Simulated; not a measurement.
# CoSi: relaxing cell and atoms

The task, for CoSi: one run (relaxing cell and atoms).

Computed with an electronic-structure code (DFT PBE, scalar-relativistic, plane waves, PAW, unless a step's input says otherwise).

**What was measured.**

Single-crystal X-ray diffraction on vapour-transport-grown CoSi gives a = 4.433 ± 0.004 Å and a cell volume of 87.1 ± 0.2 Å³ at 100 K, and a volume of 86.61 ± 0.09 Å³ at 300 K [2]. The apparent contraction on warming runs against normal thermal expansion. The 300 K volume is the doubtful one, being unusually small beside the roughly 88 Å³ usual at room temperature. Inelastic neutron scattering at 40 K on floating-zone crystals places the optical modes at Γ at 23.2 (A), 25.7 (E), 28.0 (T), 30.5 (T), 38.2 (T), 38.7 (E), 43.3 (T), 45.5 (A) and 52.5 meV (T), where A, E and T denote one-, two- and threefold degeneracy; at R the lowest and highest modes lie at 20.7 and 52.7 meV, all ±0.5 meV [1]. A Raman peak near 200 cm⁻¹ (about 25 meV), seen in a flash-lamp-annealed film on silicon that also contains Co₂Si, is ascribed to CoSi [9]; it falls between the lowest A and E modes. Magnetometry on crystals from several laboratories leads to a diamagnetic susceptibility from 5.5 to 450 K for a hypothetical crystal free of defects and magnetic impurities [7].

Photoemission at 25 K on cleaved (001) surfaces puts the double Weyl node at R about 0.1 eV below the Fermi level and the top of the highest occupied band at M about 0.12 eV below it [4]. At Γ, the nearly flat middle spin-1 branch lies 5 ± 5 meV below the Fermi level, and the top of the lower branch, from fits assuming linear dispersion, 20 ± 20 meV below [4]. The lower double Weyl branches split by up to about 0.4 eV midway between Γ and R [4]. The upper bound of about 2 meV drawn from quantum oscillations concerns a different quantity, the spin–orbit-induced splitting along Γ–R near the Fermi level [6]. The low-temperature optical conductivity has a kink near 1600 cm⁻¹ (0.2 eV), where further interband transitions set in, and at 10 K a peak at 0.56 eV, tentatively assigned to nearly parallel bands [5]; the peak is therefore not a gap. With the field along [111], Shubnikov–de Haas frequencies in flux-grown crystals are 566 and 668 T for the R-centred electron pockets (α, β) and 153 and 208 T for Γ-centred sheets; de Haas–van Alphen data with the field along [110] add a small Γ-centred hole pocket at 20 ± 1 T [3]. The α and β cyclotron masses are 0.94 and 0.95 mₑ from Nernst oscillations but 1.2 and 1.3 mₑ from thermopower oscillations [6], so the choice of signal matters more than the difference between orbits. Electron–phonon coupling raises such masses above the bare band values. The conductivity of an arc-melted polycrystal at 300 K is about 5.2 × 10⁵ Ω⁻¹ m⁻¹ [8], equivalent to a resistivity of about 1.9 µΩ m, within the range of roughly 1–2 µΩ m found in general for the single crystals of another study at room temperature [6].

Sources

[1] "Chern numbers of topological phonon band crossing determined with inelastic neutron scattering" (2022, arXiv:2207.12142)
[2] "Discovery of topological chiral crystals with helicoid arc states" (2018, arXiv:1812.04466)
[3] "Fermi surface of the chiral topological semimetal CoSi" (2024, arXiv:2405.04256)
[4] "Observation of Chiral Fermions with a Large Topological Charge and and Associated Fermi-Arc Surface States in CoSi" (2018, arXiv:1809.01312)
[5] "Optical signatures of multifold fermions in the chiral topological semimetal CoSi" (2020, arXiv:2005.01581)
[6] "Crystal growth and quantum oscillations in the topological chiral semimetal CoSi" (2019, arXiv:1904.00630)
[7] "Studying the Magnetic Properties of CoSi Single Crystals" (2014, arXiv:1411.6242)
[8] "Experimental and computational approaches to study the high temperature thermoelectric properties of novel topological semimetal CoSi" (2021, arXiv:2111.02189)
[9] "B20 Weyl Semimetal CoSi Film Fabricated by Flash-Lamp Annealing" (2023, doi:10.1021/acsami.3c05634)

The values used for the comparison:

“Near coincidence of metal-insulator transition and quantum critical fluctuations: Electronic ground state and magnetic order in Fe1-xCoxSi”, 2023, arxiv:2303.13999 reports, for a powder of CoSi at 300 K: lattice constant a 4.4423 ± 0.0005 Å.

The results are compared with them further down.

### 1 The starting structure

Symmetry: P2_13, No. 198, cubic system. Conventional cell: a = 4.438 Å, b = 4.438 Å, c = 4.438 Å, α = 90.00°, β = 90.00°, γ = 90.00°. Around Co (site symmetry 3) lie 7 Si at 2.28 to 2.47 Å. Around Si (site symmetry 3) lie 7 Co at 2.28 to 2.47 Å.

Coordinates:

```
CELL_PARAMETERS angstrom
4.43800 0.00000 0.00000
0.00000 4.43800 0.00000
0.00000 0.00000 4.43800
ATOMIC_POSITIONS crystal
Co 0.14000 0.14000 0.14000
Co 0.36000 0.86000 0.64000
Co 0.64000 0.36000 0.86000
Co 0.86000 0.64000 0.36000
Si 0.84300 0.84300 0.84300
Si 0.65700 0.15700 0.34300
Si 0.34300 0.65700 0.15700
Si 0.15700 0.34300 0.65700
```

### 2 Relaxing cell and atoms: CoSi, no spin

input.yaml

```yaml
crystal:
  lattice:
    - [4.438, 0.0, 0.0]
    - [0.0, 4.438, 0.0]
    - [0.0, 0.0, 4.438]
  atoms:
    - { symbol: Co, position: [0.14, 0.14, 0.14] }
    - { symbol: Co, position: [0.36, 0.86, 0.64] }
    - { symbol: Co, position: [0.64, 0.36, 0.86] }
    - { symbol: Co, position: [0.86, 0.64, 0.36] }
    - { symbol: Si, position: [0.843, 0.843, 0.843] }
    - { symbol: Si, position: [0.657, 0.157, 0.343] }
    - { symbol: Si, position: [0.343, 0.657, 0.157] }
    - { symbol: Si, position: [0.157, 0.343, 0.657] }
scf:
  occupations: { method: gaussian, width: 0.02 }
output:
  forces: true
  stress: true
  eigenvalues: true
hamiltonian:
  xc: pbe
kpoints:
  mp_grid: { grid: [10, 10, 10] }
relax:
  f_tol: 0.002
  max_steps: 60
  cell: { stress_tol: 0.03 }
```

Command:

```console
$ dft run input.yaml --threads 8 --pin off --max-ram 16384MiB --backend cpu --events-out ev --progress --plain --runs-dir out
```

Output:

```text
Warning: RAYON_NUM_THREADS=8 ignored (pool sized by the plan → 8); use --threads N
Engine: dft, aarch64-unknown-linux-gnu
Pseudopotentials: kind: paw
Pseudopotential: Co, paw, valence charge 17, recommended cutoff 420 eV (normal), Co.paw
Pseudopotential: Si, paw, valence charge 4, recommended cutoff 420 eV (normal), Si.paw
Functional definition: PBE
  parameter kappa = 0.804
  parameter beta = 0.06672455060314922
  exchange = pbe_x(kappa = kappa, mu = beta*pi^2/3)
  correlation = pbe_c(beta = beta)
Crystal: 8 atoms, lattice volume = 87.410 Å³
Basis set: ecut = 420 eV, 1743 PW (Γ), exchange–correlation on 60×60×60 points (8 copies of the dense FFT grid, shifted against one another)
Bands: 51, of which v1, the nominal top of the filled ones, is band 42 counted from 1 (41 counted from 0)
Symmetry: 12 space group operations
Space group: P213 (ITA 198), of the structure as read, at distance tolerance 4.4e-5 Å
k-points: 76 of 1000 (time reversal used)
Non-local potential: Co, projectors of the file, l = 0: 3, l = 1: 2, l = 2: 3, l = 3: 1
Non-local potential: Si, projectors of the file, l = 0: 2, l = 1: 2, l = 2: 2
PAW form: soft (Blöchl's): semilocal exchange-correlation on the pseudo side does not see the compensation charge
PAW one-centre angular grid: Co, 590 points (default); XC on 64 Gauss nodes
PAW one-centre angular grid: Si, 110 points (default); XC on 64 Gauss nodes
Initial density: superposition of atomic densities (neutral atoms: chi_scale 0, normalization atom), corrected by the library's trained network
Initial wavefunctions: pseudopotential atomic-orbital guess
Functional: x = pbe(κ = 0.804, μ = 0.2195149727645171), c = pbe(β = 0.06672455060314922)
SCF iter   1: F=—  HF=-23052.673632 eV  |F-HF|=—  |Δ(HF+E_count)|=         —  Δρ=7.46e-3  dr2=9.80e-3  ethr=1.77e-3  ⟨swp⟩=6.6  Hψ=15051  notcnv=0  defer=1
preconditioner: auto → Kerker (q_TF=auto, 2.710 Å⁻¹)  [metal: Δε(μ)=0.006 eV  Ē_g=6.657 eV  σ=0.020 eV  W_gap=0.17  n_scr=26 (ndim 8)  ℏωp=28.6 eV  f_vac=0.000  D(μ)=1.89/eV (n_scr^D=6)]
SCF iter   2: F=—  HF=-23052.669302 eV  |F-HF|=—  |Δ(HF+E_count)|=   4.33e-3  Δρ=3.05e-3  dr2=2.09e-3  ethr=1.17e-5  ⟨swp⟩=2.0  Hψ=6889  notcnv=0  defer=244
SCF iter   3: F=—  HF=-23052.668969 eV  |F-HF|=—  |Δ(HF+E_count)|=   3.33e-4  Δρ=7.28e-4  dr2=1.98e-4  ethr=2.49e-6  ⟨swp⟩=2.2  Hψ=5452  notcnv=0  defer=244
SCF iter   4: F=—  HF=-23052.668991 eV  |F-HF|=—  |Δ(HF+E_count)|=   2.22e-5  Δρ=2.56e-4  dr2=3.21e-5  ethr=2.36e-7  ⟨swp⟩=2.1  Hψ=5089  notcnv=0  defer=244
SCF iter   5: F=—  HF=-23052.668898 eV  |F-HF|=—  |Δ(HF+E_count)|=   9.29e-5  Δρ=4.87e-5  dr2=1.63e-6  ethr=3.82e-8  ⟨swp⟩=2.4  Hψ=5356  notcnv=0  defer=244
SCF iter   6: F=—  HF=-23052.668898 eV  |F-HF|=—  |Δ(HF+E_count)|=   3.68e-7  Δρ=1.31e-5  dr2=1.19e-7  ethr=1.95e-9  ⟨swp⟩=2.3  Hψ=4865  notcnv=0  defer=244
SCF iter   7: F=-23052.668898 eV  HF=-23052.668898 eV  |F-HF|=1.90e-9  |Δ(HF+E_count)|=   1.27e-8  Δρ=1.81e-6  dr2=2.33e-9  ethr=1.19e-10  ⟨swp⟩=8.9  Hψ=15269  notcnv=0
SCF 1 converged in 7 iterations: F = -23052.668898 eV  dr2 = 2.33e-9
relax step   1: F+E_penalty+E_count = -23052.66889794 eV  Δ(F+E_penalty+E_count) = +0.000e0 eV  max|allowed force component| = 1.528e-1 eV/Å  Δτ_max = 0.0000 Å  P = -0.297 GPa  Ω = 87.410 Å³  (7 SCF iters, dr2 threshold 1.00e-7 eV, accepted)
[... from here on, the SCF cycles and remarks between the steps are left out ...]
relax step   2: F+E_penalty+E_count = -23052.67680036 eV  Δ(F+E_penalty+E_count) = -7.902e-3 eV  max|allowed force component| = 1.229e-1 eV/Å  Δτ_max = 0.0079 Å  P = -0.125 GPa  Ω = 87.268 Å³  energy of the carried Pulay correction = +8.675e-5 eV  (6 SCF iters, dr2 threshold 8.00e-7 eV, accepted)
relax step   3: F+E_penalty+E_count = -23052.68955474 eV  Δ(F+E_penalty+E_count) = -1.275e-2 eV  max|allowed force component| = 2.956e-2 eV/Å  Δτ_max = 0.0351 Å  P = -0.317 GPa  Ω = 87.056 Å³  energy of the carried Pulay correction = +2.158e-4 eV  (6 SCF iters, dr2 threshold 8.00e-7 eV, accepted)
relax step   4: F+E_penalty+E_count = -23052.69028385 eV  Δ(F+E_penalty+E_count) = -7.291e-4 eV  max|allowed force component| = 1.204e-2 eV/Å  Δτ_max = 0.0054 Å  P = +0.270 GPa  Ω = 86.873 Å³  energy of the carried Pulay correction = +3.277e-4 eV  (6 SCF iters, dr2 threshold 2.52e-7 eV, accepted)
relax step   5: F+E_penalty+E_count = -23052.69035831 eV  Δ(F+E_penalty+E_count) = -7.447e-5 eV  max|allowed force component| = 9.369e-4 eV/Å  Δτ_max = 0.0013 Å  P = -0.027 GPa  Ω = 86.983 Å³  energy of the carried Pulay correction = +2.603e-4 eV  (6 SCF iters, dr2 threshold 1.83e-7 eV, accepted)
relax step   6: F+E_penalty+E_count = -23052.69010878 eV  Δ(F+E_penalty+E_count) = +2.495e-4 eV  max|allowed force component| = 9.353e-4 eV/Å  Δτ_max = 0.0000 Å  P = -0.033 GPa  Ω = 86.983 Å³  stress off target by 3.25e-2 GPa  SCF on the basis re-selected at this cell (its energy is not comparable with the rows above)  (6 SCF iters)
relax step   7: F+E_penalty+E_count = -23052.69012093 eV  Δ(F+E_penalty+E_count) = -1.214e-5 eV  max|allowed force component| = 4.111e-4 eV/Å  Δτ_max = 0.0002 Å  P = +0.012 GPa  Ω = 86.965 Å³  energy of the carried Pulay correction = +1.065e-5 eV  (6 SCF iters, dr2 threshold 2.65e-9 eV, accepted)
relax step   8: F+E_penalty+E_count = -23052.69012093 eV  Δ(F+E_penalty+E_count) = -7.276e-12 eV  max|allowed force component| = 4.111e-4 eV/Å  Δτ_max = 0.0000 Å  P = +0.011 GPa  Ω = 86.965 Å³  stress off target by 1.14e-2 GPa  SCF on the basis re-selected at this cell (its energy is not comparable with the rows above)  (11 SCF iters)
basis re-selected at this cell: Δ(F+E_penalty+E_count) = -7.276e-12 eV, ΔP = -0.000 GPa vs the last step (what re-selecting the basis moved, of the pressure what is left beyond the Pulay correction that the steps carried, after the strain that the cell walked since its last selection, with what the two solves' SCF thresholds leave and, on support functions, any second-order correction that the steps lacked; it is no measure of the basis error at this ecutwfc). This SCF's stress stands 1.14e-2 GPa from its target on what of the cell is left free (relax.cell.stress_tol is 3.00e-2 GPa) and its largest allowed force component is 4.11e-4 eV/Å (relax.f_tol is 2.00e-3 eV/Å): within both
SCF converged after 11 iterations
Free energy (F): -23052.690121 eV
Harris-Foulkes:  -23052.690121 eV  (|F-HF|=0.00e0)
Internal energy: -23052.689836 eV  (E = F + TS)
E sigma→0 (E₀):  -23052.689979 eV
Entropy (-TS):   -0.000285 eV (-0.036 meV/atom)
Fermi energy:    16.681140 eV
--- Per-component energies (eV) ---
  E_band       = -945.831887
  E_kinetic    = 2010.758779
  E_local      = -14207.639788  (includes V_loc(G=0)·N_el)
  E_nonlocal   = 1921.053886
  E_hartree    = 6166.866471
  E_xc         = -869.697151
  E_vxc        = -1025.607292  (∫ρ·V_xc dr)
  E_paw        = -8118.541707  (= ΣΔE_a)
  E_vpaw       = -1978.130767  (= ΣTr[D̂ρ^β])
  E_aug_tail   = 0.000353  (compensation charges beyond the density's cutoff)
  E_ewald      = -9955.490679
  E_smearing   = -0.000285  (= −TS)
  E_closure    = -0.000000  (closes the sum)
  Σ components = -23052.690121   (vs F -23052.690121, Δ=0.00e0)
--- Forces (eV/Å), atoms counted from 1 ---
  atom   1  Co     0.00019845     0.00019845     0.00019845
  atom   2  Co    -0.00019845    -0.00019845     0.00019845
  atom   3  Co     0.00019845    -0.00019845    -0.00019845
  atom   4  Co    -0.00019845     0.00019845    -0.00019845
  atom   5  Si    -0.00041115    -0.00041115    -0.00041115
  atom   6  Si     0.00041115     0.00041115    -0.00041115
  atom   7  Si    -0.00041115     0.00041115     0.00041115
  atom   8  Si     0.00041115    -0.00041115     0.00041115
  max |Σ_I F_I| component: 3.70e-17 eV/Å
--- Stress (GPa, compression-positive) ---
        0.011384       0.000000      -0.000000
        0.000000       0.011384      -0.000000
       -0.000000       0.000000       0.011384
  P = ⅓ Tr σ = 0.0114 GPa (0.114 kbar)
--- Band table (eV; the first three rows and the last of 76) ---
  k-point 0: bands = ["-78.1296", "-78.1179", "-78.1179", "-78.1179", "-41.5084", "-41.5084", "-41.5084", "-41.4671", "-41.4413", "-41.4413", "-41.4413", "-41.4047", "-41.4047", "-41.3892", "-41.3892", "-41.3892", "2.9817", "8.4893", "8.4893", "8.4893", "11.1753", "11.1753", "11.1753", "12.9136", "12.9136", "12.9136", "13.5682", "13.6076", "13.6076", "13.9614", "13.9614", "13.9614", "14.3846", "14.3846", "14.3846", "15.7834", "15.7834", "15.7834", "15.9171", "15.9171", "16.6920", "16.6920", "16.6920", "19.1949", "19.1949", "19.1949", "19.6067", "19.6067", "20.2618", "20.2618", "20.2618"]
[... 3 lines left out ...]
--- Relaxed structure (6 steps of the walk, 6 accepted, 2 SCFs on fresh bases) ---
  F+E_penalty+E_count = -23052.69012093 eV   max|allowed force component| = 4.111e-4 eV/Å   (the final SCF, on the basis selected at the relaxed cell)
  cell:  # Å, volume = 86.9654 Å³
    - [4.430459606102573, 4.012354050806741e-33, -2.6963019221421302e-33]
    - [3.883958721180925e-33, 4.430459606102573, 3.2098832406453924e-35]
    - [-2.7604995869550378e-33, 3.2098832406453924e-35, 4.430459606102573]
  atoms:
    - { symbol: Co, position: [0.14503363656808896, 0.14503363656808896, 0.14503363656808896] }
    - { symbol: Co, position: [0.35496636343191107, 0.8549663634319109, 0.6450336365680891] }
    - { symbol: Co, position: [0.6450336365680891, 0.35496636343191107, 0.8549663634319109] }
    - { symbol: Co, position: [0.8549663634319109, 0.6450336365680891, 0.35496636343191107] }
    - { symbol: Si, position: [0.843191934511947, 0.843191934511947, 0.843191934511947] }
    - { symbol: Si, position: [0.6568080654880529, 0.15680806548805293, 0.34319193451194707] }
    - { symbol: Si, position: [0.34319193451194707, 0.6568080654880529, 0.15680806548805293] }
    - { symbol: Si, position: [0.15680806548805293, 0.34319193451194707, 0.6568080654880529] }
```

It took 68 s on 8 threads of Arm Neoverse N1, shared host; peak memory 0.69 GiB.

The steps of the relaxation:

```csv
step,energy from step 1 (eV/cell),largest force component (eV/Å),pressure (GPa),volume (Å³)
1,0.0000,0.1528,-0.30,87.41
2,-0.0079,0.1229,-0.12,87.27
3,-0.0207,0.0296,-0.32,87.06
4,-0.0214,0.0120,0.27,86.87
5,-0.0215,0.0009,-0.03,86.98
6,-0.0212,0.0009,-0.03,86.98
7,-0.0212,0.0004,0.01,86.97
8,-0.0212,0.0004,0.01,86.97
```

Step 1 is the start. Steps 6, 8 each repeat the geometry before them on a plane-wave basis chosen anew, so the energy can jump there without any move.

|  | before | after | change |
| --- | --- | --- | --- |
| a (Å) | 4.438 | 4.430 | -0.2 % |
| b (Å) | 4.438 | 4.430 | -0.2 % |
| c (Å) | 4.438 | 4.430 | -0.2 % |
| volume (Å³/atom) | 10.93 | 10.87 | -0.5 % |
| shortest distance (Å) | 2.283 | 2.316 | +1.5 % |
| space group (0.01 Å) | P2_13 | P2_13 | same |

Forces and stress were held to the start's 12 operations: a distortion of lower symmetry was not tested.

### 3 Results

| step | volume (Å³/atom) | pressure (GPa) | energy (eV) | gap on the mesh (eV) | time |
| --- | --- | --- | --- | --- | --- |
| 2 | 10.87 | 0.0 | -23052.690 | 0.00 | 68 s |

| quantity | value |
| --- | --- |
| relaxed cell, step 2 | a = 4.430 Å, b = 4.430 Å, c = 4.430 Å, α = 90.00°, β = 90.00°, γ = 90.00° |

What this shows: A measured lattice constant a of CoSi is 4.4423 Å (300 K; powder; “Near coincidence of metal-insulator transition and quantum critical fluctuations: Electronic ground state and magnetic order in Fe1-xCoxSi”, 2023, arxiv:2303.13999); the calculated 4.430 Å misses it by -0.3 %. 4 values of this kind are on record (4.433 to 4.445 Å); this one was drawn at random among those near their median, those with a stated uncertainty first. That is the cell relaxed with PBE, without thermal expansion or zero-point motion. The final runs have no spin polarisation, so a magnetic state may lie lower.
